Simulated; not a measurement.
# PbS: biaxial against axial strain

The task, for PbS: strain the cell in the xy plane and along z independently.

Method: DFT LDA, scalar-relativistic, plane waves, PAW.

### Step 1. The structure to begin with

It takes space group Fm-3m (No. 225, cubic). The conventional cell has a = 5.930 Å, b = 5.930 Å, c = 5.930 Å, α = 90.00°, β = 90.00°, γ = 90.00°. Around Pb (site symmetry m-3m) lie 6 S at 2.96 Å. S (site symmetry m-3m) has 6 Pb at 2.96 Å as nearest neighbours.

Structure file:

```cif
data_structure
_symmetry_space_group_name_H-M 'P 1'
_symmetry_Int_Tables_number 1
_cell_length_a 4.1931
_cell_length_b 4.1931
_cell_length_c 4.1931
_cell_angle_alpha 60.000
_cell_angle_beta 60.000
_cell_angle_gamma 60.000
_cell_volume 52.13
loop_
_atom_site_label
_atom_site_type_symbol
_atom_site_fract_x
_atom_site_fract_y
_atom_site_fract_z
_atom_site_occupancy
Pb1 Pb 0.00000 0.00000 0.00000 1
S1 S 0.50000 0.50000 0.50000 1
```

The cell is taken as given, not relaxed at this level.

### Step 2. The reference cell

The reference gives a free energy of -12472.9361 eV, pressure -2.54 GPa, largest force 0.000 eV/Å and gap on the mesh 0.23 eV. It was computed beforehand with the settings of the runs below.

### Step 3. The scan: biaxial against axial strain

The cell is strained by p along both x and y and by q along z, with fractional coordinates fixed.

### Step 4. Point p = -0.030, q = -0.030

input.yaml reads:

```yaml
crystal:
  lattice:
    - [0.0, 2.87605, 2.87605]
    - [2.87605, 0.0, 2.87605]
    - [2.87605, 2.87605, 0.0]
  atoms:
    - { symbol: Pb, position: [0.0, 0.0, 0.0] }
    - { symbol: S, position: [0.5, 0.5, 0.5] }
basis:
  ecutwfc: 420
kpoints:
  mp_grid: { grid: [10, 10, 10] }
hamiltonian:
  xc: lda
scf:
  occupations: { method: gaussian, width: 0.03 }
output:
  forces: true
  stress: true
  eigenvalues: true
```

What it wrote (excerpt; [...] marks lines left out):

```text
Warning: RAYON_NUM_THREADS=1 ignored (pool sized by the plan → 1); use --threads N
[...]
Pseudopotentials: kind: paw
Pseudopotential: Pb, paw, valence charge 14, recommended cutoff 420 eV (normal), Pb.paw
Pseudopotential: S, paw, valence charge 6, recommended cutoff 420 eV (normal), S.paw
Functional definition: SPW92
[...]
Crystal: 2 atoms, lattice volume = 47.579 Å³
Basis set: ecut = 420 eV, 941 PW (Γ)
Bands: 14, of which v1, the nominal top of the filled ones, is band 10 counted from 1 (9 counted from 0)
Symmetry: 48 space group operations
Space group: Fm-3m (ITA 225), of the structure as read, at distance tolerance 3.6e-5 Å
k-points: 47 of 1000
[...]
SCF iter   1: F=—  HF=-12472.938901 eV  |F-HF|=—  |Δ(HF+E_count)|=         —  Δρ=5.95e-3  dr2=2.23e-2  ethr=1.77e-3  ⟨swp⟩=6.5  Hψ=4093  notcnv=0
[...]
SCF iter   6: F=-12472.930312 eV  HF=-12472.930312 eV  |F-HF|=8.76e-9  |Δ(HF+E_count)|=   8.79e-8  Δρ=4.84e-6  dr2=1.06e-8  ethr=5.00e-10  ⟨swp⟩=6.0  Hψ=3234  notcnv=0
[...]
SCF converged after 6 iterations
Free energy (F): -12472.930312 eV
[...]
E sigma→0 (E₀):  -12472.930312 eV
Entropy (-TS):   -0.000000 eV (-0.000 meV/atom)
Fermi energy:    9.690899 eV
[...]
--- Forces (eV/Å), atoms counted from 1 ---
  atom   1  Pb    -0.00000000     0.00000000    -0.00000000
  atom   2  S      0.00000000    -0.00000000     0.00000000
[...]
--- Stress (GPa, compression-positive) ---
        3.391684       0.000000      -0.000000
       -0.000000       3.391684       0.000000
        0.000000      -0.000000       3.391684
  P = ⅓ Tr σ = 3.3917 GPa (33.917 kbar)
--- Band table (eV; the first three rows and the last of 47) ---
  k-point 0: bands = ["-7.2699", "-7.2699", "-7.2699", "-7.2650", "-7.2650", "-4.8099", "3.7064", "7.0268", "7.0268", "7.0268", "14.9983", "14.9983", "14.9983", "16.0414"]
[...]
```

It took 1.8 s on 1 thread of an Arm CPU, shared host; peak memory 0.31 GiB.

### Step 5. p = -0.030, q = 0.000

input.yaml, as its differences from that of step 4:

```diff
@@ -2,4 +2,4 @@
   lattice:
-    - [0.0, 2.87605, 2.87605]
-    - [2.87605, 0.0, 2.87605]
+    - [0.0, 2.87605, 2.965]
+    - [2.87605, 0.0, 2.965]
     - [2.87605, 2.87605, 0.0]
```

What it wrote (excerpt; [...] marks lines left out):

```text
Warning: RAYON_NUM_THREADS=1 ignored (pool sized by the plan → 1); use --threads N
[...]
Pseudopotentials: kind: paw
Pseudopotential: Pb, paw, valence charge 14, recommended cutoff 420 eV (normal), Pb.paw
Pseudopotential: S, paw, valence charge 6, recommended cutoff 420 eV (normal), S.paw
Functional definition: SPW92
[...]
Crystal: 2 atoms, lattice volume = 49.051 Å³
Basis set: ecut = 420 eV, 949 PW (Γ)
Bands: 14, of which v1, the nominal top of the filled ones, is band 10 counted from 1 (9 counted from 0)
Symmetry: 16 space group operations
Space group: I4/mmm (ITA 139), of the structure as read, at distance tolerance 3.7e-5 Å
k-points: 102 of 1000
[...]
SCF iter   1: F=—  HF=-12472.945003 eV  |F-HF|=—  |Δ(HF+E_count)|=         —  Δρ=5.81e-3  dr2=2.23e-2  ethr=1.77e-3  ⟨swp⟩=6.5  Hψ=8839  notcnv=0
[...]
SCF iter   6: F=-12472.936472 eV  HF=-12472.936472 eV  |F-HF|=1.04e-9  |Δ(HF+E_count)|=   1.41e-8  Δρ=2.18e-6  dr2=8.12e-10  ethr=8.32e-11  ⟨swp⟩=3.5  Hψ=6619  notcnv=0
[...]
SCF converged after 6 iterations
Free energy (F): -12472.936472 eV
[...]
E sigma→0 (E₀):  -12472.936425 eV
Entropy (-TS):   -0.000094 eV (-0.047 meV/atom)
Fermi energy:    9.197159 eV
[...]
--- Forces (eV/Å), atoms counted from 1 ---
  atom   1  Pb    -0.00000000     0.00000000     0.00000000
  atom   2  S      0.00000000     0.00000000     0.00000000
[...]
--- Stress (GPa, compression-positive) ---
        2.823692       0.000000       0.000000
        0.000000       2.823692       0.000000
        0.000000       0.000000      -1.717163
  P = ⅓ Tr σ = 1.3101 GPa (13.101 kbar)
--- Band table (eV; the first three rows and the last of 102) ---
  k-point 0: bands = ["-7.7217", "-7.7172", "-7.7172", "-7.7172", "-7.7040", "-5.0277", "3.1334", "6.5823", "6.5823", "6.8352", "13.9162", "14.6398", "14.6398", "15.4881"]
[...]
```

Run time: 3.5 s. Hardware: 1 thread of an Arm CPU, shared host; peak memory 0.34 GiB.

### Step 6. Point p = -0.030, q = 0.030

input.yaml, as its differences from that of step 5:

```diff
@@ -2,4 +2,4 @@
   lattice:
-    - [0.0, 2.87605, 2.965]
-    - [2.87605, 0.0, 2.965]
+    - [0.0, 2.87605, 3.05395]
+    - [2.87605, 0.0, 3.05395]
     - [2.87605, 2.87605, 0.0]
```

What it wrote (excerpt; [...] marks lines left out):

```text
Warning: RAYON_NUM_THREADS=1 ignored (pool sized by the plan → 1); use --threads N
[...]
Pseudopotentials: kind: paw
Pseudopotential: Pb, paw, valence charge 14, recommended cutoff 420 eV (normal), Pb.paw
Pseudopotential: S, paw, valence charge 6, recommended cutoff 420 eV (normal), S.paw
Functional definition: SPW92
[...]
Crystal: 2 atoms, lattice volume = 50.522 Å³
Basis set: ecut = 420 eV, 959 PW (Γ)
Bands: 14, of which v1, the nominal top of the filled ones, is band 10 counted from 1 (9 counted from 0)
Symmetry: 16 space group operations
Space group: I4/mmm (ITA 139), of the structure as read, at distance tolerance 3.7e-5 Å
k-points: 102 of 1000
[...]
SCF iter   1: F=—  HF=-12472.912328 eV  |F-HF|=—  |Δ(HF+E_count)|=         —  Δρ=5.69e-3  dr2=2.17e-2  ethr=1.77e-3  ⟨swp⟩=6.4  Hψ=8754  notcnv=0
[...]
SCF iter   6: F=-12472.903982 eV  HF=-12472.903982 eV  |F-HF|=4.93e-10  |Δ(HF+E_count)|=   2.90e-8  Δρ=2.36e-6  dr2=1.62e-9  ethr=5.00e-10  ⟨swp⟩=5.8  Hψ=6632  notcnv=0
[...]
SCF converged after 6 iterations
Free energy (F): -12472.903982 eV
[...]
E sigma→0 (E₀):  -12472.903918 eV
Entropy (-TS):   -0.000127 eV (-0.063 meV/atom)
Fermi energy:    8.745554 eV
[...]
--- Forces (eV/Å), atoms counted from 1 ---
  atom   1  Pb     0.00000000     0.00000000     0.00000000
  atom   2  S     -0.00000000    -0.00000000    -0.00000000
[...]
--- Stress (GPa, compression-positive) ---
        2.313690       0.000000      -0.000000
        0.000000       2.313690      -0.000000
       -0.000000      -0.000000      -5.117701
  P = ⅓ Tr σ = -0.1634 GPa (-1.634 kbar)
--- Band table (eV; the first three rows and the last of 102) ---
  k-point 0: bands = ["-8.1604", "-8.1426", "-8.1426", "-8.1390", "-8.1192", "-5.2407", "2.6114", "6.1656", "6.1656", "6.6335", "12.9569", "14.2995", "14.2995", "14.9727"]
[...]
```

It took 3.7 s on 1 thread of an Arm CPU, shared host; peak memory 0.34 GiB.

### Step 7. At p = 0.000, q = -0.030

input.yaml, as its differences from that of step 6:

```diff
@@ -2,5 +2,5 @@
   lattice:
-    - [0.0, 2.87605, 3.05395]
-    - [2.87605, 0.0, 3.05395]
-    - [2.87605, 2.87605, 0.0]
+    - [0.0, 2.965, 2.87605]
+    - [2.965, 0.0, 2.87605]
+    - [2.965, 2.965, 0.0]
   atoms:
```

What it wrote (excerpt; [...] marks lines left out):

```text
[...]
SCF converged after 6 iterations
Free energy (F): -12472.938546 eV
[...]
E sigma→0 (E₀):  -12472.938537 eV
Entropy (-TS):   -0.000018 eV (-0.009 meV/atom)
Fermi energy:    8.716557 eV
[...]
--- Forces (eV/Å), atoms counted from 1 ---
  atom   1  Pb    -0.00000000     0.00000000    -0.00000000
  atom   2  S      0.00000000    -0.00000000    -0.00000000
[...]
--- Stress (GPa, compression-positive) ---
       -2.103884       0.000000       0.000000
        0.000000      -2.103884       0.000000
        0.000000       0.000000       2.351650
  P = ⅓ Tr σ = -0.6187 GPa (-6.187 kbar)
--- Band table (eV; the first three rows and the last of 102) ---
  k-point 0: bands = ["-8.1571", "-8.1559", "-8.1544", "-8.1544", "-8.1433", "-5.2359", "2.5720", "6.1469", "6.4125", "6.4125", "13.5596", "13.5596", "14.2954", "15.1300"]
[...]
```

It took 3.7 s on 1 thread of an Arm CPU, shared host; peak memory 0.34 GiB.

### Step 8. At p = 0.000, q = 0.030

input.yaml, as its differences from that of step 7:

```diff
@@ -2,4 +2,4 @@
   lattice:
-    - [0.0, 2.965, 2.87605]
-    - [2.965, 0.0, 2.87605]
+    - [0.0, 2.965, 3.05395]
+    - [2.965, 0.0, 3.05395]
     - [2.965, 2.965, 0.0]
```

What it wrote (excerpt; [...] marks lines left out):

```text
[...]
SCF converged after 6 iterations
Free energy (F): -12472.894278 eV
[...]
E sigma→0 (E₀):  -12472.894278 eV
Fermi energy:    7.809615 eV
[...]
--- Forces (eV/Å), atoms counted from 1 ---
  atom   1  Pb     0.00000000    -0.00000000     0.00000000
  atom   2  S      0.00000000     0.00000000     0.00000000
[...]
--- Stress (GPa, compression-positive) ---
       -2.952532       0.000000       0.000000
        0.000000      -2.952532       0.000000
        0.000000       0.000000      -5.800087
  P = ⅓ Tr σ = -3.9017 GPa (-39.017 kbar)
--- Band table (eV; the first three rows and the last of 102) ---
  k-point 0: bands = ["-8.9998", "-8.9998", "-8.9994", "-8.9943", "-8.9801", "-5.6406", "1.5120", "5.5945", "5.5945", "5.8275", "12.2544", "12.8904", "12.8904", "14.2731"]
[...]
```

Wall time 3.9 s (1 thread of an Arm CPU, shared host); peak memory 0.34 GiB.

### Step 9. Point p = 0.030, q = -0.030

input.yaml, as its differences from that of step 8:

```diff
@@ -2,5 +2,5 @@
   lattice:
-    - [0.0, 2.965, 3.05395]
-    - [2.965, 0.0, 3.05395]
-    - [2.965, 2.965, 0.0]
+    - [0.0, 3.05395, 2.87605]
+    - [3.05395, 0.0, 2.87605]
+    - [3.05395, 3.05395, 0.0]
   atoms:
```

What it wrote (excerpt; [...] marks lines left out):

```text
Warning: RAYON_NUM_THREADS=1 ignored (pool sized by the plan → 1); use --threads N
[...]
Pseudopotentials: kind: paw
Pseudopotential: Pb, paw, valence charge 14, recommended cutoff 420 eV (normal), Pb.paw
Pseudopotential: S, paw, valence charge 6, recommended cutoff 420 eV (normal), S.paw
Functional definition: SPW92
[...]
Crystal: 2 atoms, lattice volume = 53.648 Å³
Basis set: ecut = 420 eV, 1025 PW (Γ)
Bands: 14, of which v1, the nominal top of the filled ones, is band 10 counted from 1 (9 counted from 0)
Symmetry: 16 space group operations
Space group: I4/mmm (ITA 139), of the structure as read, at distance tolerance 3.8e-5 Å
k-points: 102 of 1000
[...]
SCF iter   1: F=—  HF=-12472.868411 eV  |F-HF|=—  |Δ(HF+E_count)|=         —  Δρ=5.44e-3  dr2=2.16e-2  ethr=1.77e-3  ⟨swp⟩=6.3  Hψ=8576  notcnv=0
[...]
SCF iter   6: F=-12472.860070 eV  HF=-12472.860070 eV  |F-HF|=5.89e-10  |Δ(HF+E_count)|=   3.61e-8  Δρ=2.14e-6  dr2=1.16e-9  ethr=5.00e-10  ⟨swp⟩=5.7  Hψ=6759  notcnv=0
[...]
SCF converged after 6 iterations
Free energy (F): -12472.860070 eV
[...]
E sigma→0 (E₀):  -12472.860070 eV
Fermi energy:    7.846727 eV
[...]
--- Forces (eV/Å), atoms counted from 1 ---
  atom   1  Pb    -0.00000000     0.00000000    -0.00000000
  atom   2  S      0.00000000    -0.00000000     0.00000000
[...]
--- Stress (GPa, compression-positive) ---
       -5.770073       0.000000       0.000000
        0.000000      -5.770073       0.000000
        0.000000       0.000000       1.237234
  P = ⅓ Tr σ = -3.4343 GPa (-34.343 kbar)
--- Band table (eV; the first three rows and the last of 102) ---
  k-point 0: bands = ["-8.9919", "-8.9913", "-8.9794", "-8.9794", "-8.9669", "-5.6438", "1.5520", "5.3281", "5.8454", "5.8454", "12.2614", "12.2614", "13.6481", "14.3008"]
[...]
```

It took 3.9 s on 1 thread of an Arm CPU, shared host; peak memory 0.34 GiB.

### Step 10. At p = 0.030, q = 0.000

input.yaml, as its differences from that of step 9:

```diff
@@ -2,4 +2,4 @@
   lattice:
-    - [0.0, 3.05395, 2.87605]
-    - [3.05395, 0.0, 2.87605]
+    - [0.0, 3.05395, 2.965]
+    - [3.05395, 0.0, 2.965]
     - [3.05395, 3.05395, 0.0]
```

What it wrote (excerpt; [...] marks lines left out):

```text
Warning: RAYON_NUM_THREADS=1 ignored (pool sized by the plan → 1); use --threads N
[...]
Pseudopotentials: kind: paw
Pseudopotential: Pb, paw, valence charge 14, recommended cutoff 420 eV (normal), Pb.paw
Pseudopotential: S, paw, valence charge 6, recommended cutoff 420 eV (normal), S.paw
Functional definition: SPW92
[...]
Crystal: 2 atoms, lattice volume = 55.307 Å³
Basis set: ecut = 420 eV, 1073 PW (Γ)
Bands: 14, of which v1, the nominal top of the filled ones, is band 10 counted from 1 (9 counted from 0)
Symmetry: 16 space group operations
Space group: I4/mmm (ITA 139), of the structure as read, at distance tolerance 3.8e-5 Å
k-points: 102 of 1000
[...]
SCF iter   1: F=—  HF=-12472.856433 eV  |F-HF|=—  |Δ(HF+E_count)|=         —  Δρ=5.44e-3  dr2=2.36e-2  ethr=1.77e-3  ⟨swp⟩=6.2  Hψ=8470  notcnv=0
[...]
SCF iter   6: F=-12472.847549 eV  HF=-12472.847549 eV  |F-HF|=0.00e0  |Δ(HF+E_count)|=   2.89e-8  Δρ=2.02e-6  dr2=1.21e-9  ethr=5.00e-10  ⟨swp⟩=5.6  Hψ=6696  notcnv=0
[...]
SCF converged after 6 iterations
Free energy (F): -12472.847549 eV
[...]
E sigma→0 (E₀):  -12472.847549 eV
Fermi energy:    7.386858 eV
[...]
--- Forces (eV/Å), atoms counted from 1 ---
  atom   1  Pb    -0.00000000     0.00000000     0.00000000
  atom   2  S      0.00000000     0.00000000    -0.00000000
[...]
--- Stress (GPa, compression-positive) ---
       -6.116113       0.000000       0.000000
        0.000000      -6.116113      -0.000000
       -0.000000      -0.000000      -3.362634
  P = ⅓ Tr σ = -5.1983 GPa (-51.983 kbar)
--- Band table (eV; the first three rows and the last of 102) ---
  k-point 0: bands = ["-9.4059", "-9.4002", "-9.3987", "-9.3987", "-9.3840", "-5.8340", "1.0149", "5.2027", "5.4472", "5.4472", "11.9303", "11.9303", "12.5760", "13.9556"]
[...]
```

Wall time 4.1 s (1 thread of an Arm CPU, shared host); peak memory 0.34 GiB.

### Step 11. p = 0.030, q = 0.030

input.yaml, as its differences from that of step 10:

```diff
@@ -2,4 +2,4 @@
   lattice:
-    - [0.0, 3.05395, 2.965]
-    - [3.05395, 0.0, 2.965]
+    - [0.0, 3.05395, 3.05395]
+    - [3.05395, 0.0, 3.05395]
     - [3.05395, 3.05395, 0.0]
```

What it wrote (excerpt; [...] marks lines left out):

```text
[...]
SCF converged after 6 iterations
Free energy (F): -12472.795700 eV
[...]
E sigma→0 (E₀):  -12472.795700 eV
Fermi energy:    6.970904 eV
[...]
--- Forces (eV/Å), atoms counted from 1 ---
  atom   1  Pb    -0.00000000     0.00000000     0.00000000
  atom   2  S      0.00000000    -0.00000000     0.00000000
[...]
--- Stress (GPa, compression-positive) ---
       -6.430341       0.000000       0.000000
        0.000000      -6.430341      -0.000000
        0.000000      -0.000000      -6.430341
  P = ⅓ Tr σ = -6.4303 GPa (-64.303 kbar)
--- Band table (eV; the first three rows and the last of 47) ---
  k-point 0: bands = ["-9.7974", "-9.7974", "-9.7974", "-9.7866", "-9.7866", "-6.0207", "0.5259", "5.0710", "5.0710", "5.0710", "11.6178", "11.6178", "11.6178", "13.6409"]
[...]
```

It took 2.1 s on 1 thread of an Arm CPU, shared host; peak memory 0.31 GiB.

### Step 12. At p = -0.030, q = -0.015

input.yaml, as its differences from that of step 11:

```diff
@@ -2,5 +2,5 @@
   lattice:
-    - [0.0, 3.05395, 3.05395]
-    - [3.05395, 0.0, 3.05395]
-    - [3.05395, 3.05395, 0.0]
+    - [0.0, 2.87605, 2.920525]
+    - [2.87605, 0.0, 2.920525]
+    - [2.87605, 2.87605, 0.0]
   atoms:
```

What it wrote (excerpt; [...] marks lines left out):

```text
[...]
SCF converged after 6 iterations
Free energy (F): -12472.939244 eV
[...]
E sigma→0 (E₀):  -12472.939233 eV
Entropy (-TS):   -0.000022 eV (-0.011 meV/atom)
Fermi energy:    9.438344 eV
[...]
--- Forces (eV/Å), atoms counted from 1 ---
  atom   1  Pb    -0.00000000     0.00000000     0.00000000
  atom   2  S      0.00000000     0.00000000     0.00000000
[...]
--- Stress (GPa, compression-positive) ---
        3.095585       0.000000       0.000000
        0.000000       3.095585       0.000000
        0.000000       0.000000       0.586852
  P = ⅓ Tr σ = 2.2593 GPa (22.593 kbar)
--- Band table (eV; the first three rows and the last of 102) ---
  k-point 0: bands = ["-7.4967", "-7.4963", "-7.4963", "-7.4953", "-7.4875", "-4.9197", "3.4131", "6.8008", "6.8008", "6.9319", "14.4411", "14.8166", "14.8166", "15.7598"]
[...]
```

Wall time 3.7 s (1 thread of an Arm CPU, shared host); peak memory 0.34 GiB.

### Step 13. p = -0.030, q = 0.015

input.yaml, as its differences from that of step 12:

```diff
@@ -2,4 +2,4 @@
   lattice:
-    - [0.0, 2.87605, 2.920525]
-    - [2.87605, 0.0, 2.920525]
+    - [0.0, 2.87605, 3.009475]
+    - [2.87605, 0.0, 3.009475]
     - [2.87605, 2.87605, 0.0]
```

What it wrote (excerpt; [...] marks lines left out):

```text
Warning: RAYON_NUM_THREADS=1 ignored (pool sized by the plan → 1); use --threads N
[...]
Pseudopotentials: kind: paw
Pseudopotential: Pb, paw, valence charge 14, recommended cutoff 420 eV (normal), Pb.paw
Pseudopotential: S, paw, valence charge 6, recommended cutoff 420 eV (normal), S.paw
Functional definition: SPW92
[...]
Crystal: 2 atoms, lattice volume = 49.787 Å³
Basis set: ecut = 420 eV, 959 PW (Γ)
Bands: 14, of which v1, the nominal top of the filled ones, is band 10 counted from 1 (9 counted from 0)
Symmetry: 16 space group operations
Space group: I4/mmm (ITA 139), of the structure as read, at distance tolerance 3.7e-5 Å
k-points: 102 of 1000
[...]
SCF iter   1: F=—  HF=-12472.932568 eV  |F-HF|=—  |Δ(HF+E_count)|=         —  Δρ=5.75e-3  dr2=2.19e-2  ethr=1.77e-3  ⟨swp⟩=6.5  Hψ=8803  notcnv=0
[...]
SCF iter   6: F=-12472.924123 eV  HF=-12472.924123 eV  |F-HF|=2.95e-10  |Δ(HF+E_count)|=   6.76e-8  Δρ=3.05e-6  dr2=3.30e-9  ethr=5.00e-10  ⟨swp⟩=5.9  Hψ=6840  notcnv=0
[...]
SCF converged after 6 iterations
Free energy (F): -12472.924123 eV
[...]
E sigma→0 (E₀):  -12472.924055 eV
Entropy (-TS):   -0.000134 eV (-0.067 meV/atom)
Fermi energy:    8.966566 eV
[...]
--- Forces (eV/Å), atoms counted from 1 ---
  atom   1  Pb     0.00000000     0.00000000    -0.00000000
  atom   2  S      0.00000000    -0.00000000     0.00000000
[...]
--- Stress (GPa, compression-positive) ---
        2.570239       0.000000       0.000000
        0.000000       2.570239       0.000000
        0.000000       0.000000      -3.597096
  P = ⅓ Tr σ = 0.5145 GPa (5.145 kbar)
--- Band table (eV; the first three rows and the last of 102) ---
  k-point 0: bands = ["-7.9435", "-7.9326", "-7.9326", "-7.9311", "-7.9144", "-5.1344", "2.8666", "6.3708", "6.3708", "6.7361", "13.4220", "14.4676", "14.4676", "15.2260"]
[...]
```

Run time: 3.7 s. Hardware: 1 thread of an Arm CPU, shared host; peak memory 0.34 GiB.

### Step 14. All points together

Energy above the undisturbed cell in meV/atom; points alike by symmetry are filled in, and a dash was not computed:

```
 p \ q  -0.030  -0.015  0.000  0.015  0.030
-0.030     2.9    -1.6   -0.2    6.0   16.1
-0.015       –       –      –      –      –
 0.000    -1.2       –    0.0      –   20.9
 0.015       –       –      –      –      –
 0.030    38.0       –   44.3      –   70.2
```

Pressure in GPa:

```csv
p \ q,-0.030,-0.015,0.000,0.015,0.030
-0.030,3.4,2.3,1.3,0.5,-0.2
-0.015,–,–,–,–,–
0.000,-0.6,–,-2.5,–,-3.9
0.015,–,–,–,–,–
0.030,-3.4,–,-5.2,–,-6.4
```

Gap on the mesh in eV:

```
 p \ q  -0.030  -0.015  0.000  0.015  0.030
-0.030    0.14    0.08   0.04   0.01   0.02
-0.015       –       –      –      –      –
 0.000    0.09       –   0.23      –   0.31
 0.015       –       –      –      –      –
 0.030    0.23       –   0.40      –   0.50
```

### Step 15. Outcome

| quantity | value |
| --- | --- |
| highest point | 70.2 meV/atom at (p, q) = (0.030, 0.030) |
| lowest point away from the origin | -1.6 meV/atom at (-0.030, -0.015) |

What this shows: Of the points run, the lowest is (-0.030, -0.015), 1.6 meV/atom below the undisturbed cell, which was taken as given and not relaxed at this level. At |p| = |q| = 0.030, points where p and q have the same sign cost 36.6 meV/atom on average, those of opposite sign 27.1: stretching in the plane is cheaper with a contraction along z. The gap on the mesh runs from 0.01 to 0.50 eV over the map. These runs have no spin-orbit coupling; with Pb it would split and shift bands.
